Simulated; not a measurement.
# MnO: how well frozen cores do

Does the method matter for MnO? The same cell, functional and mesh are run with LAPW, all electrons, PAW on the default files and datasets made for this crystal.

Computed with an electronic-structure code (DFT PBE, scalar-relativistic, unless a step's input says otherwise).

## (1) Starting point

The structure is hexagonal, space group P6_3mc (No. 186). Conventional cell: a = 3.372 Å, b = 3.372 Å, c = 5.386 Å, α = 90.00°, β = 90.00°, γ = 120.00°. Around Mn (site symmetry 3m) lie 4 O at 1.96 to 2.08 Å. O (site symmetry 3m) has 4 Mn at 1.96 to 2.08 Å as nearest neighbours.

As a file:

```
CELL_PARAMETERS angstrom
3.37170 0.00000 0.00000
-1.68585 2.91998 0.00000
0.00000 0.00000 5.38550
ATOMIC_POSITIONS crystal
Mn 0.33333 0.66667 0.01096
Mn 0.66667 0.33333 0.51096
O 0.33333 0.66667 0.37547
O 0.66667 0.33333 0.87547
```

The geometry is a database entry used as it stands. It may stem from high pressure or temperature, or be incomplete, so it serves as a test cell.

Atoms are numbered in the order of the input: Mn1, Mn2, O3, O4.

## (2) LAPW, all electrons

input.yaml reads:

```yaml
crystal:
  lattice:
    - [3.3717009293, 0.0, 0.0]
    - [-1.6858504646, 2.9199786587, 0.0]
    - [0.0, 0.0, 5.3855]
  atoms:
    - { symbol: Mn, position: [0.3333333333, 0.6666666667, 0.01096], spin: 4.0 }
    - { symbol: Mn, position: [0.6666666667, 0.3333333333, 0.51096], spin: 4.0 }
    - { symbol: O, position: [0.3333333333, 0.6666666667, 0.37547] }
    - { symbol: O, position: [0.6666666667, 0.3333333333, 0.87547] }
magnetization:
  spin_polarized: true
kpoints:
  mp_grid: { grid: [14, 14, 8] }
  band_path:
    path:
      - [0.0, 0.0, 0.0]
      - [0.5, 0.0, 0.0]
      - [0.3333333333, 0.3333333333, 0.0]
      - [0.0, 0.0, 0.0]
      - [0.0, 0.0, 0.5]
      - [0.5, 0.0, 0.5]
      - [0.3333333333, 0.3333333333, 0.5]
      - [0.0, 0.0, 0.5]
      - [0.5, 0.0, 0.5]
    npoints: 14
scf:
  occupations: { method: fermi_dirac, width: 0.05 }
hamiltonian:
  xc: pbe
  pseudopotentials: { kind: all_electron, lapw: { basis_error: 0.0005 } }
output:
  forces: true
  stress: true
  eigenvalues: true
  populations: true
  dos: { projected: true, de: 0.2, e_range: [-14, 8] }
```

Launch:

```sh
$ dft run input.yaml --threads 1 --pin off --max-ram 6144MiB --backend cpu --events-out ev --progress --plain --runs-dir out
```

Output:

```text
Mn: projections on atomic orbitals take those of the free atom 1s2 2s2 2p6 3s2 3p6 3d5 4s2, of charge +0.00 (hamiltonian.pseudopotentials.projection_atoms)
O: projections on atomic orbitals take those of the free atom 1s2 2s2 2p4, of charge +0.00 (hamiltonian.pseudopotentials.projection_atoms)
LAPW: plane waves up to 10.943 Å⁻¹, error target 5.0e-4 eV per atom; small_component_spin mean_spin; O in spheres of 0.894 Å, 8 of its electrons in bands, Dirac shells []; Mn in spheres of 1.069 Å, 21 of its electrons in bands, Dirac shells []
Engine: dft
Pseudopotentials: kind: all_electron
Pseudopotential: Mn, LAPW, valence charge 21, Koelling and Harmon's equation, gaussian nucleus
Pseudopotential: O, LAPW, valence charge 8, Koelling and Harmon's equation, gaussian nucleus
Functional definition: PBE
  parameter kappa = 0.804
  parameter beta = 0.06672455060314922
  exchange = pbe_x(kappa = kappa, mu = beta*pi^2/3)
  correlation = pbe_c(beta = beta)
Crystal: 4 atoms, lattice volume = 53.022 Å³
Basis set: ecut = 456.2185891184822 eV, 1165 PW (Γ), exchange–correlation at level 2
Bands: 40, of which v1, the nominal top of the filled ones, is band 29 counted from 1 (28 counted from 0)
Symmetry: 12 space group operations
Space group: P63mc (ITA 186), of the structure as read, at distance tolerance 3.8e-5 Å
Magnetic group: BNS 186.203 (UNI 1433), of the structure as read, at distance tolerance 3.8e-5 Å
k-points: 120 of 1568 (time reversal used)
Non-local potential: Mn, projectors of the file, none
Non-local potential: O, projectors of the file, none
Initial density: superposition of atomic densities (chi_scale 0.1, normalization cell, long waves kept (reshape's long-wave potential 0.00 eV rms))
Starting moments: Σ|m| = 8 μB on 2 of 4 sites
Initial wavefunctions: plane waves of lowest kinetic energy (no species holds an atomic orbital)
Functional: x = pbe(κ = 0.804, μ = 0.2195149727645171), c = pbe(β = 0.06672455060314922)
iter 1 solved again at ethr=1.24e-2 eV; its pass at ethr=1.00e-1 eV (dr2=7.17e0 eV) is discarded
SCF iter   1: F=—  HF=-67155.993769 eV  |F-HF|=—  |Δ(HF+E_count)|=         —  Δρ=6.23e-2 (↑6.23e-2 ↓6.23e-2)  dr2=7.18e0  dr2_m=6.14e-1  M=10.000 μB ∫|m|=10.000 μB  β_m=0.30  ethr=1.24e-2  ⟨swp⟩=2.0  Hψ=56476  notcnv=0
Mixer restart at iter 1: flushing history
preconditioner: auto → Kerker (q_TF=auto, 2.769 Å⁻¹)  [metal: Δε(μ)=0.025 eV  Ē_g=12.428 eV  σ=0.050 eV  W_gap=0.12  n_scr=22 (ndim 8)  ℏωp=26.0 eV  f_vac=0.004  D(μ)=0.12/eV (n_scr^D=0)]
spin=Collinear: Kerker preconditioning applied to the charge; magnetization (m = ρ↑ − ρ↓) channel mixes plain (no charge-response kernel on spin).
SCF iter   2: F=—  HF=-67153.280575 eV  |F-HF|=—  |Δ(HF+E_count)|=    2.71e0  Δρ=3.64e-2 (↑3.64e-2 ↓3.31e-2)  dr2=2.11e0  dr2_m=2.63e-1  M=9.990 μB ∫|m|=9.991 μB  β_m=0.43  ethr=1.24e-2  ⟨swp⟩=2.0  Hψ=27838  notcnv=0  defer=1
SCF iter   3: F=—  HF=-67152.885985 eV  |F-HF|=—  |Δ(HF+E_count)|=   3.95e-1  Δρ=1.65e-2 (↑1.65e-2 ↓1.50e-2)  dr2=6.24e-1  dr2_m=3.09e-2  M=9.983 μB ∫|m|=9.983 μB  β_m=0.53  ethr=3.63e-3  ⟨swp⟩=2.0  Hψ=27368  notcnv=0
SCF iter   4: F=—  HF=-67152.827650 eV  |F-HF|=—  |Δ(HF+E_count)|=         —  Δρ=6.28e-3 (↑6.28e-3 ↓5.74e-3)  dr2=1.15e-1  dr2_m=8.79e-4  M=9.990 μB ∫|m|=9.991 μB  β_m=0.64  ethr=1.08e-3  ⟨swp⟩=2.0  Hψ=29281  notcnv=0  defer=1
the basis was enlarged: its passes take 1.7 MiB over the memory plan, 2 of 2 planned eigensolver slots
SCF iter   5: F=—  HF=-67152.835490 eV  |F-HF|=—  |Δ(HF+E_count)|=         —  Δρ=3.13e-3 (↑2.93e-3 ↓3.13e-3)  dr2=2.33e-2  dr2_m=9.85e-4  M=9.990 μB ∫|m|=9.990 μB  β_m=0.64  ethr=1.99e-4  ⟨swp⟩=2.0  Hψ=29286  notcnv=0
Mixer restart at iter 5: flushing history
SCF iter   6: F=—  HF=-67152.840155 eV  |F-HF|=—  |Δ(HF+E_count)|=   4.66e-3  Δρ=2.11e-3 (↑2.02e-3 ↓2.11e-3)  dr2=1.44e-2  dr2_m=3.96e-5  M=9.994 μB ∫|m|=9.995 μB  β_m=0.65  ethr=4.01e-5  ⟨swp⟩=2.1  Hψ=28561  notcnv=0
SCF iter   7: F=—  HF=-67152.841341 eV  |F-HF|=—  |Δ(HF+E_count)|=   1.19e-3  Δρ=1.49e-3 (↑1.32e-3 ↓1.49e-3)  dr2=6.47e-3  dr2_m=7.16e-5  M=9.992 μB ∫|m|=9.993 μB  β_m=0.70  ethr=2.49e-5  ⟨swp⟩=2.0  Hψ=26946  notcnv=0
SCF iter   8: F=—  HF=-67152.844059 eV  |F-HF|=—  |Δ(HF+E_count)|=   2.72e-3  Δρ=5.39e-4 (↑5.39e-4 ↓4.95e-4)  dr2=9.06e-4  dr2_m=3.76e-6  M=9.994 μB ∫|m|=9.994 μB  β_m=0.75  ethr=1.12e-5  ⟨swp⟩=2.6  Hψ=29080  notcnv=0
SCF iter   9: F=—  HF=-67152.844694 eV  |F-HF|=—  |Δ(HF+E_count)|=   6.35e-4  Δρ=2.14e-4 (↑2.14e-4 ↓1.86e-4)  dr2=1.09e-4  dr2_m=3.07e-6  M=9.995 μB ∫|m|=9.995 μB  β_m=0.79  ethr=1.56e-6  ⟨swp⟩=3.0  Hψ=27862  notcnv=0
iter 10 solved again at ethr=1.46e-8 eV; its pass at ethr=1.87e-7 eV (dr2=8.46e-6 eV) is discarded
SCF iter  10: F=—  HF=-67152.844790 eV  |F-HF|=—  |Δ(HF+E_count)|=   9.61e-5  Δρ=6.44e-5 (↑6.44e-5 ↓5.51e-5)  dr2=8.45e-6  dr2_m=2.39e-7  M=9.995 μB ∫|m|=9.995 μB  β_m=0.89  ethr=1.46e-8  ⟨swp⟩=2.0  Hψ=47678  notcnv=0
SCF iter  11: F=—  HF=-67152.844797 eV  |F-HF|=—  |Δ(HF+E_count)|=   6.91e-6  Δρ=1.70e-5 (↑1.55e-5 ↓1.70e-5)  dr2=8.24e-7  dr2_m=2.41e-9  M=9.995 μB ∫|m|=9.995 μB  β_m=0.95  ethr=1.46e-8  ⟨swp⟩=3.0  Hψ=27648  notcnv=0
SCF iter  12: F=-67152.844798 eV  HF=-67152.844798 eV  |F-HF|=4.41e-8  |Δ(HF+E_count)|=   6.98e-7  Δρ=5.29e-6 (↑5.24e-6 ↓5.29e-6)  dr2=8.23e-8  dr2_m=9.23e-10  M=9.995 μB ∫|m|=9.995 μB  ethr=1.42e-9  ⟨swp⟩=3.0  Hψ=27626  notcnv=0
SCF 1 converged in 12 iterations: F = -67152.844798 eV  dr2 = 8.23e-8
WARN: an SCF from antiferromagnetic starting moments (-4.15, 4.15, 0.00, 0.00 Bohr magnetons, atom by atom) was not made, by what the run has read of turns of its moments that order reads lower: the deck asks for what bars it, or types moments that do (magnetization.spin_polarized, in the input reference, names some of the keys), or the run goes by scf.lower_state_search: light, the default, which as a rule tries one only behind a close that has lost an order of both signs, or on which an open d or half-filled 4f shell of a PAW file has lost a moment that was set nearer to Hund's than to what is left; or, under a Hubbard U, one that names an f shell that the input leaves bare beside given moments, or a larger moment for a shell of low spin that is given one. standard, with a start from the atoms, tries one behind each close (in a relaxation, ahead of its steps or at their end). To set out from that order, type those moments (crystal.atoms[].spin; where shells were raised to Hund's moment, beside crystal.symmetry.detect: false) under scf.lower_state_search: light. The bands of the close that named these starting moments, or of the one ahead of a search that led to it (under cold or Methfessel-Paxton smearing those of the Gaussian ahead of it) read a cost of -690.83 meV for the turn to them, carried on from a small turn (-690.83 by the pairs of d shells alone)
NSCF: frozen V_eff on 113 k-points
SCF converged after 12 iterations
Magnetization: 9.9948 μB (33.9974 up, 24.0026 down)
Absolute magnetization: 9.9952 μB (∫|ρ↑−ρ↓|)
Spin contamination: 0.0120 ħ² per cell (⟨S²⟩ above its minimum at these occupations)
Per-site moments (μB) at R_I (Å): [(4.217039510367057, 1.0692603273390036), (4.217039510367057, 1.0692603273390036), (0.2275514050605394, 0.8938082484089949), (0.2275514050605394, 0.8938082484089949)]
Free energy (F): -67152.844798 eV
Harris-Foulkes:  -67152.844798 eV  (|F-HF|=4.41e-8)
Internal energy: -67152.842092 eV  (E = F + TS)
E sigma→0 (E₀):  -67152.843445 eV
Entropy (-TS):   -0.002706 eV (-0.677 meV/atom)
Fermi energy:    10.934417 eV
--- Per-component energies (eV) ---
  E_band       = -9935.007314
  E_kinetic    = 67953.574705
  E_xc         = -3318.320884
  E_electrostatic = -131788.095913  (all electrons and nuclei)
  E_smearing   = -0.002706  (= −TS)
  E_closure    = 0.000000  (closes the sum)
  E_atoms      = -67119.279647  (free atoms, spherical and without spin; not in F)
  Σ components = -67152.844798   (vs F -67152.844798, Δ=0.00e0)
  Basis errors (estimates in eV, not in F): energy 3.3e-4 per atom: plane waves 3.1e-4 (1.9e-4 summed), levels above the bands 1.0e-86, relativity 4.1e-8, radial functions 2.2e-5, core shells 1.5e-7; eigenvalues (radial functions only) 3.6e-6; not estimated: angular momenta, meshes, grids; target (lapw.basis_error) 5.0e-4; muffin-tin radii O 0.894 Å, Mn 1.069 Å
--- Forces (eV/Å), atoms counted from 1 ---
  atom   1  Mn    -0.00000000    -0.00000000    -0.63250375
  atom   2  Mn     0.00000000    -0.00000000    -0.63250375
  atom   3  O      0.00000000     0.00000000     0.63249846
  atom   4  O     -0.00000000     0.00000000     0.63249846
  max |Σ_I F_I| component: 1.06e-5 eV/Å
--- Stress (GPa, compression-positive) ---
        3.409760       0.000000       0.000000
        0.000000       3.409760       0.000000
        0.000000       0.000000      11.410596
  P = ⅓ Tr σ = 6.0767 GPa (60.767 kbar)
--- Band table (eV; the first three rows and the last of 240) ---
  k-point 0 ↑: bands = ["-612.8632", "-612.8632", "-612.8632", "-612.8632", "-612.8382", "-612.8382", "-496.1753", "-496.1753", "-70.8830", "-70.8799", "-39.6554", "-39.6523", "-39.6523", "-39.6464", "-39.6464", "-39.6180", "-9.1474", "-8.6258", "3.7658", "4.4874", "4.6655", "4.6655", "5.0175", "5.0175", "7.7500", "7.7500", "8.2497", "8.2934", "8.2934", "9.4016", "9.8497", "9.8497", "10.9145", "10.9145", "10.9814", "14.6242", "16.4820", "22.4326", "22.4326", "23.1435"]
  k-point 1 ↑: bands = ["-612.8632", "-612.8632", "-612.8632", "-612.8632", "-612.8382", "-612.8382", "-496.1753", "-496.1753", "-70.8829", "-70.8800", "-39.6539", "-39.6521", "-39.6521", "-39.6466", "-39.6466", "-39.6194", "-9.1272", "-8.6452", "3.7504", "4.4117", "4.6737", "4.6737", "4.9978", "4.9978", "7.7773", "7.7773", "8.2849", "8.2849", "8.3679", "9.4972", "9.8841", "9.8841", "10.8723", "10.8723", "11.0041", "14.2909", "16.8183", "22.4181", "22.4181", "22.6229"]
  k-point 2 ↑: bands = ["-612.8632", "-612.8632", "-612.8632", "-612.8632", "-612.8382", "-612.8382", "-496.1753", "-496.1753", "-70.8825", "-70.8804", "-39.6515", "-39.6515", "-39.6499", "-39.6473", "-39.6473", "-39.6235", "-9.0698", "-8.7006", "3.7282", "4.2256", "4.6990", "4.6990", "4.9450", "4.9450", "7.8534", "7.8534", "8.2516", "8.2516", "8.6796", "9.6717", "9.9876", "9.9876", "10.7518", "10.7518", "11.1344", "13.6133", "17.5193", "21.5542", "22.3995", "22.3995"]
  k-point 119 ↓: bands = ["-611.3766", "-611.3766", "-611.3766", "-611.3766", "-611.3614", "-611.3614", "-495.9779", "-495.9779", "-66.0522", "-66.0522", "-34.9411", "-34.9411", "-34.9259", "-34.9259", "-34.9033", "-34.9033", "-8.1066", "-8.1066", "4.8794", "4.8794", "5.3366", "5.3366", "6.2913", "6.2913", "11.5331", "11.5331", "12.4141", "12.4141", "12.8641", "12.8641", "13.1039", "13.1039", "13.5087", "13.5087", "18.0604", "18.0604", "18.7509", "18.7509", "20.2780", "20.2780"]
--- Löwdin populations: 4 sites ---
  site symbol       q [e]    m [muB]
     0     Mn     23.7886     4.6160
     1     Mn     23.7886     4.6160
     2      O      9.0625     0.3104
     3      O      9.0625     0.3104
  spilling = 0.004514 (of n_electrons = 66.000000)
```

Caution: the run may have ended on a state that is not the lowest.

Wall time 12 min (1 thread of Arm Neoverse V1, shared host); peak memory 1.4 GiB.

This run gives: pressure 6.08 GPa; no gap; largest force 0.633 eV/Å; spin moments Mn1 4.22, O3 0.23 μB.

At the corners of the path, spin up (eV, zero at the Fermi level):

```
point  band 31  band 32  band 33  band 34  band 35  band 36  band 37
    Γ    -1.08    -1.08    -0.02    -0.02     0.05     3.69     5.55
    M    -2.09    -1.91    -0.88    -0.75     3.86     4.25     5.79
    K    -1.98    -1.50    -1.32    -1.32     5.46     5.65     5.81
    Γ    -1.08    -1.08    -0.02    -0.02     0.05     3.69     5.55
    A    -0.57    -0.57    -0.57    -0.57     1.19     1.19     8.38
    L    -1.33    -1.33    -1.24    -1.24     3.85     3.85     6.10
    H    -1.98    -1.98    -1.18    -1.18     5.46     5.46     6.18
    A    -0.57    -0.57    -0.57    -0.57     1.19     1.19     8.38
    L    -1.33    -1.33    -1.24    -1.24     3.85     3.85     6.10
```

At the corners of the path, spin down (eV, zero at the Fermi level):

```
point  band 21  band 22  band 23  band 24  band 25  band 26  band 27
    Γ    -4.98    -4.98    -4.77    -4.77    -0.11     0.96     0.96
    M    -5.40    -4.97    -4.89    -4.71     0.41     0.45     1.24
    K    -5.45    -5.45    -5.08    -5.08     0.31     0.68     0.68
    Γ    -4.98    -4.98    -4.77    -4.77    -0.11     0.96     0.96
    A    -4.89    -4.89    -4.89    -4.89     1.44     1.44     1.44
    L    -4.98    -4.98    -4.81    -4.81     0.91     0.91     1.52
    H    -5.65    -5.65    -4.64    -4.64     0.58     0.58     1.48
    A    -4.89    -4.89    -4.89    -4.89     1.44     1.44     1.44
    L    -4.98    -4.98    -4.81    -4.81     0.91     0.91     1.52
```

States per cell in windows of 1 eV (zero at the Fermi level; grid of 0.20 eV, so sharp peaks spill over the borders):

```
from  to    up  down  Mn 3d  O 2p  Mn 4s
  -8  -7  0.78  0.00   0.16  0.50   0.11
  -7  -6  3.04  1.06   0.92  2.83   0.28
  -6  -5  2.18  2.10   0.84  3.23   0.14
  -5  -4  0.00  2.84   0.38  2.40   0.02
  -4  -3  1.13  0.00   1.09  0.02   0.01
  -3  -2  4.19  0.00   3.89  0.20   0.02
  -2  -1  2.74  0.00   2.02  0.55   0.04
  -1   0  1.94  0.00   1.19  0.66   0.03
   0   1  0.16  1.64   1.45  0.10   0.10
   1   2  0.19  3.83   3.40  0.21   0.23
   2   3  0.28  3.65   3.16  0.36   0.24
   3   4  0.46  1.29   0.94  0.27   0.34
   4   5  0.56  0.33   0.08  0.08   0.36
```

(Continued in part 2 of 3.)
